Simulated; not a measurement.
# GePt: symmetry broken, then relaxed

This session takes GePt and sets out to relax the cell, break the symmetry and see whether a relaxation comes back and disturb the structure and relax it again.

Program: an electronic-structure code. Level of theory: DFT LDA, scalar-relativistic, plane waves, PAW. These are calculated values, not measurements.

2 further runs of the same task are left out: 2 that didn't finish.

### Step 1. The starting structure

Symmetry: Pnma, No. 62, orthorhombic system. Conventional cell: a = 5.732 Å, b = 3.701 Å, c = 6.088 Å, α = 90.00°, β = 90.00°, γ = 90.00°. Ge (site symmetry m) is surrounded by 6 Pt at 2.50 to 2.63 Å. Pt (site symmetry m) has 6 Ge at 2.50 to 2.63 Å in its first shell of neighbours.

As a file:

```xyz
8
Lattice="5.7320 0.0000 0.0000 0.0000 3.7010 0.0000 0.0000 0.0000 6.0880" Properties=species:S:1:pos:R:3 pbc="T T T"
Ge    4.6143    2.7757    3.5919
Ge    1.1177    0.9253    2.4961
Ge    3.9837    0.9253    0.5479
Ge    1.7483    2.7757    5.5401
Pt    5.6747    2.7757    1.1872
Pt    0.0573    0.9253    4.9008
Pt    2.9233    0.9253    4.2312
Pt    2.8087    2.7757    1.8568
```

The structure comes from the Crystallography Open Database.

### Step 2. A first look at the start

The input, input.yaml:

```yaml
crystal:
  lattice:
    - [5.732, 0.0, 0.0]
    - [0.0, 3.701, 0.0]
    - [0.0, 0.0, 6.088]
  atoms:
    - { symbol: Ge, position: [0.805, 0.75, 0.59] }
    - { symbol: Ge, position: [0.195, 0.25, 0.41] }
    - { symbol: Ge, position: [0.695, 0.25, 0.09] }
    - { symbol: Ge, position: [0.305, 0.75, 0.91] }
    - { symbol: Pt, position: [0.99, 0.75, 0.195] }
    - { symbol: Pt, position: [0.01, 0.25, 0.805] }
    - { symbol: Pt, position: [0.51, 0.25, 0.695] }
    - { symbol: Pt, position: [0.49, 0.75, 0.305] }
basis:
  ecutwfc: 420
kpoints:
  mp_grid: { grid: [4, 6, 4] }
hamiltonian:
  xc: lda
scf:
  occupations: { method: gaussian, width: 0.1 }
output:
  forces: true
  stress: true
  eigenvalues: true
```

The run is started by

```
$ dft run input.yaml --threads 2 --pin off --max-ram 5120MiB --backend cpu --events-out ev --progress --plain --runs-dir out
```

The program printed, shortened:

```text
Warning: RAYON_NUM_THREADS=2 ignored (pool sized by the plan → 2); use --threads N
[...]
Pseudopotentials: kind: paw
Pseudopotential: Ge, paw, valence charge 14, recommended cutoff 420 eV (normal), Ge.paw
Pseudopotential: Pt, paw, valence charge 18, recommended cutoff 420 eV (normal), Pt.paw
Functional definition: SPW92
[...]
Crystal: 8 atoms, lattice volume = 129.152 Å³
Basis set: ecut = 420 eV, 2543 PW (Γ)
Bands: 77, of which v1, the nominal top of the filled ones, is band 64 counted from 1 (63 counted from 0)
Symmetry: 8 space group operations
Space group: Pnma (ITA 62), of the structure as read, at distance tolerance 5.1e-5 Å
k-points: 36 of 96
[...]
Entropy (-TS):   -0.012932 eV (-1.617 meV/atom)
Fermi energy:    17.588180 eV
[...]
--- Forces (eV/Å), atoms counted from 1 ---
  atom   1  Ge     0.29530366     0.00000000    -0.09819451
  atom   2  Ge    -0.29530366    -0.00000000     0.09819451
  atom   3  Ge    -0.29530366    -0.00000000    -0.09819451
  atom   4  Ge     0.29530366     0.00000000     0.09819451
  atom   5  Pt     0.24874249    -0.00000000     0.01747116
  atom   6  Pt    -0.24874249     0.00000000    -0.01747116
  atom   7  Pt    -0.24874249    -0.00000000     0.01747116
  atom   8  Pt     0.24874249     0.00000000    -0.01747116
[...]
--- Stress (GPa, compression-positive) ---
       -2.674718      -0.000000       0.000000
       -0.000000      -2.656439       0.000000
        0.000000       0.000000      -3.396156
  P = ⅓ Tr σ = -2.9091 GPa (-29.091 kbar)
--- Band table (eV; the first three rows and the last of 36) ---
[...]
```

Wall time 14 s (2 threads of AMD EPYC 7R43 (Zen 3), shared host); peak memory 0.62 GiB.

The probe gives pressure -2.9 GPa, largest force 0.31 eV/Å, gap on this mesh none (metal). The gap decides the next run's mesh: 6×10×6 points.

(Part 1 of 3 ends here.)
